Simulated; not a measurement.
**Mo(C(OH)H)(CO)5 (C6H2MoO6): a spread of methods and bases**

How do the results and run time of Mo(C(OH)H)(CO)5 (C6H2MoO6) respond when the settings are drawn wide?

Computed with an electronic-structure code, Gaussian basis. Level: the settings change from run to run.

4 further runs of the same task are left out: 1 for a known fault of the program, 3 set aside as unsound or not needed.

**1. The geometry**

The structure was relaxed beforehand with r2SCAN-D4/def2-SVP. Mo takes a core potential in def2 sets; no spin-orbit term is included.

15 atoms, charge 0, spin multiplicity 1.

Atoms are counted from 1 here; the program's logs count them from 0.

Bond lengths: Mo1–C2 2.092 Å, Mo1–C6 2.072 Å, Mo1–C8 2.054 Å, Mo1–C10 2.051 Å, Mo1–C12 2.053 Å, Mo1–C14 2.050 Å, C2–O3 1.322 Å, C2–H4 1.114 Å, O3–H5 0.973 Å, C6–O7 1.150 Å, C8–O9 1.150 Å, C10–O11 1.151 Å, C12–O13 1.150 Å, C14–O15 1.152 Å. Angles: C2–Mo1–C6 178.8°, C2–Mo1–C8 89.7°, C2–Mo1–C10 88.8°, C2–Mo1–C12 89.6°, C2–Mo1–C14 88.8°, C6–Mo1–C8 91.1°, C6–Mo1–C10 90.4°, C6–Mo1–C12 91.3°, C6–Mo1–C14 90.3°, C8–Mo1–C10 178.4°, C8–Mo1–C12 87.4°, C8–Mo1–C14 91.9°, C10–Mo1–C12 91.8°, C10–Mo1–C14 88.8°, C12–Mo1–C14 178.3°, Mo1–C2–O3 126.2°, Mo1–C2–H4 123.3°, O3–C2–H4 110.5° and more.

**2. PBE0/def2-mTZVP**

This run has multiplicity 3, coordinates scaled by 0.92, the search for lower states set to off.

The input, in.yaml:

```yaml
crystal:
  periodic: [false, false, false]
  atoms:
    - {symbol: Mo, position_ang: [-0.039653, -0.044968, -0.400416]}
    - {symbol: C, position_ang: [-0.042707, -0.041576, 1.524593]}
    - {symbol: O, position_ang: [0.619492, 0.683041, 2.243044]}
    - {symbol: H, position_ang: [-0.623733, -0.670834, 2.087863]}
    - {symbol: H, position_ang: [0.473271, 0.526624, 3.112291]}
    - {symbol: C, position_ang: [-0.062999, -0.076840, -2.306150]}
    - {symbol: O, position_ang: [-0.071356, -0.089591, -3.364379]}
    - {symbol: C, position_ang: [1.849216, -0.007603, -0.387186]}
    - {symbol: O, position_ang: [2.906304, 0.026271, -0.362220]}
    - {symbol: C, position_ang: [-1.926188, -0.057923, -0.365159]}
    - {symbol: O, position_ang: [-2.984936, -0.070658, -0.335850]}
    - {symbol: C, position_ang: [0.008046, 1.842769, -0.391237]}
    - {symbol: O, position_ang: [0.046966, 2.899904, -0.371182]}
    - {symbol: C, position_ang: [-0.065753, -1.929907, -0.357814]}
    - {symbol: O, position_ang: [-0.085981, -2.988690, -0.326190]}
basis:
  gaussian: {orbitals: def2-mTZVP}
magnetization: {spin_polarized: true, initial_magnetization: 2}
hamiltonian: {xc: {name: PBE0}}
scf: {lower_state_search: off}
output: {forces: true}
```

Command:

```console
dft run in.yaml --threads 4 --pin off --events-out ev --progress --plain --max-ram 9574MiB
```

Log, shortened:

```text
Functional definition: PBE0
  name "PBE0"
  cite "Adamo & Barone, J. Chem. Phys. 110, 6158 (1999) doi:10.1063/1.478522"
  cite "Perdew, Burke & Ernzerhof, Phys. Rev. Lett. 77, 3865 (1996) doi:10.1103/PhysRevLett.77.3865"
  parent pbe
[...]
2482 factors; their error is unknown
[...]
mean field -20371.27237320 eV, -748.6304515706 hartree, gradient 3.2e-6 eV, S^2 2.008883; 0 other end points of the search recorded, 0 dependent functions left out
[...]
reference -20371.27242398 eV, -748.6304534367 hartree; 51, 49 occupied and 246, 248 virtual orbitals, 2482 factors
Total energy: -20371.27242398 eV, -748.6304534367 hartree
Atom 0 at    -0.039653    -0.044968    -0.400416 Å, force    -1.047393    -1.110293    -1.966948 eV/Å
Atom 1 at    -0.042707    -0.041576     1.524593 Å, force    -3.166247    -3.440716    -1.508493 eV/Å
Atom 2 at     0.619492     0.683041     2.243044 Å, force     6.354924     6.901829     2.114864 eV/Å
Atom 3 at    -0.623733    -0.670834     2.087863 Å, force    -2.078271    -2.252086     1.108659 eV/Å
Atom 4 at     0.473271     0.526624     3.112291 Å, force    -0.455974    -0.477156     4.587520 eV/Å
Atom 5 at    -0.062999    -0.076840    -2.306150 Å, force     0.509177     0.587356     9.252522 eV/Å
Atom 6 at    -0.071356    -0.089591    -3.364379 Å, force    -0.240327    -0.310842   -14.611715 eV/Å
Atom 7 at     1.849216    -0.007603    -0.387186 Å, force    -7.945430    -0.636183     0.158367 eV/Å
Atom 8 at     2.906304     0.026271    -0.362220 Å, force    13.437702     0.390330     0.193154 eV/Å
Atom 9 at    -1.926188    -0.057923    -0.365159 Å, force     7.683286     0.556159    -0.152975 eV/Å
Atom 10 at    -2.984936    -0.070658    -0.335850 Å, force   -13.205081    -0.146792     0.339937 eV/Å
Atom 11 at     0.008046     1.842769    -0.391237 Å, force    -0.680522    -7.781334     0.157495 eV/Å
Atom 12 at     0.046966     2.899904    -0.371182 Å, force     0.456910    13.372487     0.147463 eV/Å
Atom 13 at    -0.065753    -1.929907    -0.357814 Å, force     0.620963     7.476894    -0.198997 eV/Å
Atom 14 at    -0.085981    -2.988690    -0.326190 Å, force    -0.243716   -13.129654     0.379147 eV/Å
Dipole moment:    -0.091201    -0.097885     0.350813 e Å
Checks for a lower state left out: stability, starts, cluster_reference, orbital_swaps, neighbouring_geometries, increment
```

Run time: 57 s. Hardware: 4 threads of Intel Xeon at 2.50GHz, shared host; peak memory 1.7 GiB.

Largest force 14.617 eV/Å, dipole 1.80 D, ⟨S²⟩ 2.009.

**3. wB97X/def2-mTZVP**

Options: atoms shaken by 0.08 Å.

The input, in.yaml:

```yaml
crystal:
  periodic: [false, false, false]
  atoms:
    - {symbol: Mo, position_ang: [-0.093297, -0.145275, -0.345991]}
    - {symbol: C, position_ang: [-0.045741, -0.205724, 1.704303]}
    - {symbol: O, position_ang: [0.716607, 0.716396, 2.568661]}
    - {symbol: H, position_ang: [-0.626050, -0.707734, 2.271387]}
    - {symbol: H, position_ang: [0.399238, 0.574134, 3.421137]}
    - {symbol: C, position_ang: [-0.060501, -0.194688, -2.532515]}
    - {symbol: O, position_ang: [-0.034479, -0.116375, -3.781277]}
    - {symbol: C, position_ang: [1.983260, 0.011828, -0.532772]}
    - {symbol: O, position_ang: [3.063512, -0.142600, -0.398200]}
    - {symbol: C, position_ang: [-2.075915, -0.123425, -0.416689]}
    - {symbol: O, position_ang: [-3.201212, -0.216617, -0.439999]}
    - {symbol: C, position_ang: [-0.160674, 1.901983, -0.356178]}
    - {symbol: O, position_ang: [0.117070, 3.186197, -0.343674]}
    - {symbol: C, position_ang: [-0.133092, -2.034640, -0.168181]}
    - {symbol: O, position_ang: [-0.151964, -3.306755, -0.271457]}
basis:
  gaussian: {orbitals: def2-mTZVP}
hamiltonian: {xc: {name: wB97X}}
scf: {omitted_lower_state_checks: [starts]}
output: {forces: true}
```

Launched as before.

Log, shortened:

```text
Functional definition: wB97X
  name "wB97X"
  cite "Chai & Head-Gordon, J. Chem. Phys. 128, 084106 (2008) doi:10.1063/1.2834918"
  cite "Becke, J. Chem. Phys. 107, 8554 (1997) doi:10.1063/1.475007"
[...]
  # The coefficients of nought are those of the uniform gas.
[...]
      + exact_x_lr(omega)
[...]
      + integral(e_c_pw_opposite_spin*poly(b97_u_opposite, 1, cos1, cos2, cos3, cos4))
[...]
2444 factors; their error is unknown
692 factors; integrals over basis functions are off by at most 1.7e-5 eV
[...]
mean field -20390.52835981 eV, -749.3380960265 hartree, gradient 7.0e-5 eV, S^2 0.000000; 0 other end points of the search recorded, 0 dependent functions left out
[...]
reference -20390.52830884 eV, -749.3380941533 hartree; 50, 50 occupied and 247, 247 virtual orbitals, 2444 factors
Total energy: -20390.52830884 eV, -749.3380941533 hartree
[...]
Atom 6 at    -0.034479    -0.116375    -3.781277 Å, force    -0.149403    -0.740762     9.652533 eV/Å
Atom 7 at     1.983260     0.011828    -0.532772 Å, force    -3.782508    -0.424866     0.621300 eV/Å
Atom 8 at     3.063512    -0.142600    -0.398200 Å, force     4.740482    -0.092985     0.018386 eV/Å
Atom 9 at    -2.075915    -0.123425    -0.416689 Å, force    -0.268952    -0.824779     0.648902 eV/Å
Atom 10 at    -3.201212    -0.216617    -0.439999 Å, force    -1.446505     0.235264    -0.246528 eV/Å
Atom 11 at    -0.160674     1.901983    -0.356178 Å, force     3.593053    11.883701     0.037576 eV/Å
Atom 12 at     0.117070     3.186197    -0.343674 Å, force    -2.937889   -11.280191    -0.020111 eV/Å
Atom 13 at    -0.133092    -2.034640    -0.168181 Å, force     0.268068   -12.066576    -1.774692 eV/Å
Atom 14 at    -0.151964    -3.306755    -0.271457 Å, force    -0.051076     9.142993     1.312739 eV/Å
Dipole moment:    -0.042689     0.059479     0.691080 e Å
Checks for a lower state left out: starts
```

Run time: 64 s. Hardware: 4 threads of Intel Xeon at 2.50GHz, shared host; peak memory 2 GiB.

Largest force 12.415 eV/Å, dipole 3.34 D.

**4. HSE06/def2-SVPD**

Set apart from the defaults: atoms shaken by 0.08 Å, the search for lower states set to light.

The input, in.yaml:

```yaml
crystal:
  periodic: [false, false, false]
  atoms:
    - {symbol: Mo, position_ang: [0.065895, 0.006520, -0.432263]}
    - {symbol: C, position_ang: [-0.121157, 0.016857, 1.752803]}
    - {symbol: O, position_ang: [0.640247, 0.815301, 2.434924]}
    - {symbol: H, position_ang: [-0.593272, -0.683144, 2.238001]}
    - {symbol: H, position_ang: [0.514510, 0.641455, 3.478558]}
    - {symbol: C, position_ang: [0.008181, -0.115453, -2.503953]}
    - {symbol: O, position_ang: [-0.208022, -0.110446, -3.701670]}
    - {symbol: C, position_ang: [1.918794, -0.059358, -0.286546]}
    - {symbol: O, position_ang: [3.318509, 0.012541, -0.380065]}
    - {symbol: C, position_ang: [-1.982299, 0.004844, -0.416286]}
    - {symbol: O, position_ang: [-3.189737, -0.044001, -0.344736]}
    - {symbol: C, position_ang: [-0.016491, 2.101844, -0.261399]}
    - {symbol: O, position_ang: [-0.089867, 3.004348, -0.478218]}
    - {symbol: C, position_ang: [-0.113714, -2.196385, -0.332877]}
    - {symbol: O, position_ang: [-0.091044, -3.205603, -0.236858]}
basis:
  gaussian: {orbitals: def2-SVPD}
hamiltonian: {xc: {name: HSE06}}
scf: {lower_state_search: light}
```

Same command.

Log, shortened:

```text
Functional definition: HSE06
  name "HSE06"
  cite "Heyd, Scuseria & Ernzerhof, J. Chem. Phys. 118, 8207 (2003) doi:10.1063/1.1564060"
  cite "Krukau, Vydrov, Izmaylov & Scuseria, J. Chem. Phys. 125, 224106 (2006) doi:10.1063/1.2404663"
  cite "Heyd & Scuseria, J. Chem. Phys. 120, 7274 (2004) doi:10.1063/1.1668634"
  cite "Ernzerhof & Perdew, J. Chem. Phys. 109, 3313 (1998) doi:10.1063/1.476928"
  cite "Perdew, Burke & Ernzerhof, Phys. Rev. Lett. 77, 3865 (1996) doi:10.1103/PhysRevLett.77.3865"
  parent pbe
[...]
  # The whole range is PBE's own exchange, as in plane waves. The composition of these papers is wPBEh.
[...]
2594 factors; their error is unknown
247 factors; integrals over basis functions are off by at most 4.6e-7 eV
[...]
mean field -20349.58499658 eV, -747.8334551803 hartree, gradient 5.6e-5 eV, S^2 0.000000; 0 other end points of the search recorded, 0 dependent functions left out
reference -20349.58508322 eV, -747.8334583641 hartree; 50, 50 occupied and 258, 258 virtual orbitals, 2594 factors
Total energy: -20349.58508322 eV, -747.8334583641 hartree
```

Wall time 28 s (4 threads of Intel Xeon at 2.50GHz, shared host); peak memory 1.3 GiB.

**5. The runs in one table**

| level | charge | multiplicity | geometry | functions | energy (eV) | time |
| --- | --- | --- | --- | --- | --- | --- |
| PBE0/def2-mTZVP | 0 | 3 | scaled | 297 | -20371.272 | 57 s |
| wB97X/def2-mTZVP | 0 | 1 | shaken | 297 | -20390.528 | 64 s |
| HSE06/def2-SVPD | 0 | 1 | shaken | 308 | -20349.585 | 28 s |

**6. Results**

```
quantity                   value
    runs                       3
quickest   HSE06/def2-SVPD, 28 s
 slowest  wB97X/def2-mTZVP, 64 s
```

What this shows: The runs differ in state or geometry as well as level, so their energies can't be set against each other. wB97X/def2-mTZVP took 2 times as long as HSE06/def2-SVPD. The jobs differ in tasks and options as well as level.
